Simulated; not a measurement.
# C₅H₈O₂: a spread of methods and bases, part 2 of 2

Gaussian basis; the settings change from run to run. Earlier steps stand in the parts before.

## Step 8: wB97M-V/cc-pVDZ

Options: charge -1, multiplicity 2, density fitting with def2-universal-jkfit.

in.yaml

```yaml
crystal:
  periodic: [false, false, false]
  atoms:
    - {symbol: C, position_ang: [-0.102496, 0.786991, 1.685308]}
    - {symbol: C, position_ang: [0.009703, 0.495628, 0.391587]}
    - {symbol: C, position_ang: [1.121221, -0.325867, -0.184912]}
    - {symbol: C, position_ang: [0.670226, -1.722779, -0.599171]}
    - {symbol: C, position_ang: [-0.994825, 0.992723, -0.582543]}
    - {symbol: O, position_ang: [-0.898195, 0.857477, -1.776069]}
    - {symbol: O, position_ang: [-2.039756, 1.626804, -0.021796]}
    - {symbol: H, position_ang: [-0.927890, 1.374372, 2.065459]}
    - {symbol: H, position_ang: [0.640632, 0.442603, 2.396310]}
    - {symbol: H, position_ang: [1.526678, 0.192252, -1.058329]}
    - {symbol: H, position_ang: [1.921454, -0.396402, 0.556040]}
    - {symbol: H, position_ang: [-0.109182, -1.669387, -1.360674]}
    - {symbol: H, position_ang: [1.507007, -2.288816, -1.013963]}
    - {symbol: H, position_ang: [0.277955, -2.276129, 0.257442]}
    - {symbol: H, position_ang: [-2.602530, 1.910529, -0.754698]}
basis:
  gaussian: {orbitals: cc-pVDZ, fitting: {mean_field: def2-universal-jkfit}}
total_charge: -1
magnetization: {spin_polarized: true, initial_magnetization: 1}
hamiltonian: {xc: {name: wB97M-V}}
output: {forces: true}
```

Launch:

```
dft run in.yaml --threads 2 --pin off --events-out ev --progress --plain --max-ram 22528MiB --backend cpu
```

Standard output:

```text
Functional definition: wB97M-V
  name "wB97M-V"
  cite "Mardirossian & Head-Gordon, J. Chem. Phys. 144, 214110 (2016) doi:10.1063/1.4952647"
  cite "Becke, J. Chem. Phys. 107, 8554 (1997) doi:10.1063/1.475007"
  cite "Vydrov & Van Voorhis, J. Chem. Phys. 133, 244103 (2010) doi:10.1063/1.3521275"
  # Of w^i u^j: cxij and so on, Table III.
  parameter omega = 0.3/bohr
  parameter cx = 0.15
  parameter cx01 = 1.007
  parameter cx10 = 0.259
  parameter css00 = 0.443
  parameter css04 = -1.437
  parameter css10 = -4.535
  parameter css20 = -3.390
  parameter css43 = 4.278
  parameter cos00 = 1.000
  parameter cos10 = 1.358
  parameter cos20 = 2.924
  parameter cos21 = -8.812
  parameter cos60 = -1.390
  parameter cos61 = 9.142
  parameter b = 6.0
  parameter c = 0.01
  gx(w, u) = 1 - cx + cx01*u + cx10*w
  gss(w, u) = css00 + css04*u^4 + css10*w + css20*w^2 + css43*w^4*u^3
  gos(w, u) = cos00 + cos10*w + (cos20 + cos21*u)*w^2 + (cos60 + cos61*u)*w^6
  exchange = spin_sum(e_x_unif_sr(omega)*gx(b97_w, b97_u_x)) + cx*exact_x_sr(omega) + exact_x_lr(omega)
  correlation = spin_sum(e_c_pw_mod_same_spin*gss(b97_w, b97_u_same))
      + integral(e_c_pw_mod_opposite_spin*gos(b97_w_opposite, b97_u_opposite)) + vv10(b, c)
673 factors; integrals over basis functions are off by at most 2.4e-1 eV
673 factors; integrals over basis functions are off by at most 3.2e-7 eV
mean field evaluation 1: about -9400.1429 eV, gradient 3.4e1 eV
mean field evaluation 2: about -9401.5615 eV, gradient 3.2e1 eV
mean field evaluation 4: about -9405.2071 eV, gradient 2.0e0 eV
mean field evaluation 8: about -9405.2356 eV, gradient 1.1e-1 eV
mean field evaluation 16: about -9405.2359 eV, gradient 7.7e-4 eV
mean field -9405.23593196 eV, -345.6360454018 hartree, gradient 4.7e-5 eV, S^2 0.757958; 0 other end points of the search recorded, 0 dependent functions left out
the calculation of the forces begins
reference -9405.23597606 eV, -345.6360470223 hartree; 28, 27 occupied and 110, 111 virtual orbitals, 673 factors
Total energy: -9405.23597606 eV, -345.6360470223 hartree
Atom 0 at    -0.102496     0.786991     1.685308 Å, force     0.013142     0.548697     3.937103 eV/Å
Atom 1 at     0.009703     0.495628     0.391587 Å, force    -1.904141     0.480229    -4.647604 eV/Å
Atom 2 at     1.121221    -0.325867    -0.184912 Å, force    -0.514204     0.150680    -0.017048 eV/Å
Atom 3 at     0.670226    -1.722779    -0.599171 Å, force     0.214788     0.136793     0.027005 eV/Å
Atom 4 at    -0.994825     0.992723    -0.582543 Å, force     3.584072    -1.776552     4.044977 eV/Å
Atom 5 at    -0.898195     0.857477    -1.776069 Å, force    -0.330992    -0.249169    -4.348845 eV/Å
Atom 6 at    -2.039756     1.626804    -0.021796 Å, force    -1.803627     1.158621     1.019581 eV/Å
Atom 7 at    -0.927890     1.374372     2.065459 Å, force    -0.196038     0.154304     0.147269 eV/Å
Atom 8 at     0.640632     0.442603     2.396310 Å, force     0.257421    -0.123285     0.360773 eV/Å
Atom 9 at     1.526678     0.192252    -1.058329 Å, force     0.198033     0.062751    -0.385400 eV/Å
Atom 10 at     1.921454    -0.396402     0.556040 Å, force     0.347723    -0.083245     0.253006 eV/Å
Atom 11 at    -0.109182    -1.669387    -1.360674 Å, force    -0.234820     0.155846    -0.196113 eV/Å
Atom 12 at     1.507007    -2.288816    -1.013963 Å, force     0.348587    -0.385233    -0.216708 eV/Å
Atom 13 at     0.277955    -2.276129     0.257442 Å, force    -0.140681    -0.132757     0.279094 eV/Å
Atom 14 at    -2.602530     1.910529    -0.754698 Å, force     0.160739    -0.097681    -0.257091 eV/Å
Dipole moment:    -0.054527    -0.191976    -0.189094 e Å
```

It took 17 s on 2 threads of AMD EPYC 7R13, shared host.

Largest force 5.689 eV/Å, ⟨S²⟩ 0.758.

## Step 9: r2SCAN50/def2-mTZVP

This run has a grid of angular degree 47.

Changes to in.yaml since step 8:

```diff
@@ -19,6 +19,3 @@
 basis:
-  gaussian: {orbitals: cc-pVDZ, fitting: {mean_field: def2-universal-jkfit}}
-total_charge: -1
-magnetization: {spin_polarized: true, initial_magnetization: 1}
-hamiltonian: {xc: {name: wB97M-V}}
-output: {forces: true}
+  gaussian: {orbitals: def2-mTZVP, final_grid: {core_spheres: 20, valence_spheres: 16, degree: 47}}
+hamiltonian: {xc: {name: r2SCAN50}}
```

The command is unchanged.

Standard output, cut to the lines that bear on the results:

```text
Functional definition: r2SCAN50
  name "r2SCAN50"
  cite "Bursch, Neugebauer, Ehlert & Grimme, J. Chem. Phys. 156, 134105 (2022) doi:10.1063/5.0086040"
  cite "Furness, Kaplan, Ning, Perdew & Sun, J. Phys. Chem. Lett. 11, 8208 (2020) doi:10.1021/acs.jpclett.0c02405"
  cite "Furness, Kaplan, Ning, Perdew & Sun, J. Phys. Chem. Lett. 11, 9248 (2020) doi:10.1021/acs.jpclett.0c03077"
  parent r2scan
[...]
1819 factors; their error is unknown
[...]
mean field -9405.10156171 eV, -345.6311073860 hartree, gradient 1.4e-5 eV, S^2 0.000000; 0 other end points of the search recorded, 0 dependent functions left out
reference -9405.10156915 eV, -345.6311076596 hartree; 27, 27 occupied and 140, 140 virtual orbitals, 1819 factors
Total energy: -9405.10156915 eV, -345.6311076596 hartree
```

Wall time 7.5 s (2 threads of AMD EPYC 7R13, shared host).

## Step 10: wB97/def2-TZVPD

Options: density fitting with def2-universal-jkfit.

Changes to in.yaml since step 9:

```diff
@@ -19,3 +19,4 @@
 basis:
-  gaussian: {orbitals: def2-mTZVP, final_grid: {core_spheres: 20, valence_spheres: 16, degree: 47}}
-hamiltonian: {xc: {name: r2SCAN50}}
+  gaussian: {orbitals: def2-TZVPD, fitting: {mean_field: def2-universal-jkfit}}
+hamiltonian: {xc: {name: wB97}}
+output: {forces: true}
```

Launch:

```
dft run in.yaml --threads 2 --pin off --events-out ev --progress --plain --max-ram 22528MiB --backend cuda --devices 0, --max-vram 18GiB
```

Standard output, cut to the lines that bear on the results:

```text
Functional definition: wB97
  name "wB97"
  cite "Chai & Head-Gordon, J. Chem. Phys. 128, 084106 (2008) doi:10.1063/1.2834918"
  cite "Becke, J. Chem. Phys. 107, 8554 (1997) doi:10.1063/1.475007"
[...]
  # The coefficients of nought are those of the uniform gas.
[...]
      + integral(e_c_pw_opposite_spin*poly(b97_u_opposite, 1, cos1, cos2, cos3, cos4))
673 factors; integrals over basis functions are off by at most 8.8e-1 eV
673 factors; integrals over basis functions are off by at most 2.3e-4 eV
[...]
mean field -9411.74842037 eV, -345.8753749365 hartree, gradient 3.6e-5 eV, S^2 0.000000; 0 other end points of the search recorded, 0 dependent functions left out
[...]
reference -9411.74840425 eV, -345.8753743441 hartree; 27, 27 occupied and 310, 310 virtual orbitals, 673 factors
Total energy: -9411.74840425 eV, -345.8753743441 hartree
[...]
Atom 5 at    -0.898195     0.857477    -1.776069 Å, force    -0.019996    -0.007799    -0.245420 eV/Å
Atom 6 at    -2.039756     1.626804    -0.021796 Å, force    -0.167274     0.103973     0.049439 eV/Å
Atom 7 at    -0.927890     1.374372     2.065459 Å, force    -0.050730     0.033858     0.017499 eV/Å
Atom 8 at     0.640632     0.442603     2.396310 Å, force     0.041742    -0.023130     0.025713 eV/Å
Atom 9 at     1.526678     0.192252    -1.058329 Å, force     0.015965     0.009743    -0.007312 eV/Å
Atom 10 at     1.921454    -0.396402     0.556040 Å, force     0.020563    -0.003891     0.017478 eV/Å
Atom 11 at    -0.109182    -1.669387    -1.360674 Å, force    -0.035231     0.006990    -0.032674 eV/Å
Atom 12 at     1.507007    -2.288816    -1.013963 Å, force     0.005946    -0.013916    -0.007099 eV/Å
Atom 13 at     0.277955    -2.276129     0.257442 Å, force    -0.011945    -0.012690     0.028793 eV/Å
Atom 14 at    -2.602530     1.910529    -0.754698 Å, force    -0.064078     0.032949    -0.020183 eV/Å
Dipole moment:    -0.002264     0.024969     0.353962 e Å
```

It took 4.4 s on 1 × H100 (card shared with other runs) with 2 threads of AMD EPYC 7R13, shared host; peak host memory 0.86 GiB.

Largest force 0.390 eV/Å, dipole 1.70 D.

## Step 11: The runs in one table

| level | charge | multiplicity | geometry | functions | energy (eV) | time |
| --- | --- | --- | --- | --- | --- | --- |
| B97M-V/def2-TZVPP | 0 | 1 | relaxed | 329 | -9412.495 | 4.9 s |
| B3LYP/cc-pVDZ | 0 | 1 | shaken | 138 | -9383.822 | 2.2 s |
| BHLYP/cc-pVTZ | 0 | 1 | scaled | 322 | -9389.964 | 3.9 s |
| LC-wPBE/def2-SVP | 0 | 1 | relaxed | 138 | -9396.935 | 8 s |
| wB97X-V/aug-pcseg-2 | 0 | 1 | shaken | 506 | -9395.779 | 7.5 s |
| HSE06/STO-3G | 0 | 1 | relaxed | 43 | -9277.426 | 1.8 s |
| wB97M-V/cc-pVDZ | -1 | 2 | relaxed | 138 | -9405.236 | 17 s |
| r2SCAN50/def2-mTZVP | 0 | 1 | relaxed | 167 | -9405.102 | 7.5 s |
| wB97/def2-TZVPD | 0 | 1 | relaxed | 337 | -9411.748 | 4.4 s |

## Step 12: Summary of results

What follows sums up all 2 parts.

| quantity | value |
| --- | --- |
| runs | 9 |
| quickest | HSE06/STO-3G, 1.8 s |
| slowest | wB97M-V/cc-pVDZ, 17 s |
| spread of total energies, same state and geometry | 135.1 eV |
| dipole, same state and geometry | 0.76 to 1.70 D |

What this shows: Run time spans a factor of 9, from HSE06/STO-3G to wB97M-V/cc-pVDZ. The jobs differ in tasks and options as well as level. The totals spread over 135 eV; they can't be compared across methods or bases. At the PBE0-D4/def2-TZVP geometry and in the same state, runs without warnings or point charges leave forces up to 5.14 eV/Å (HSE06/STO-3G), against 27.2 eV/Å where the atoms were moved. At that geometry and state the dipole changes by 125 % between the lowest and highest value.
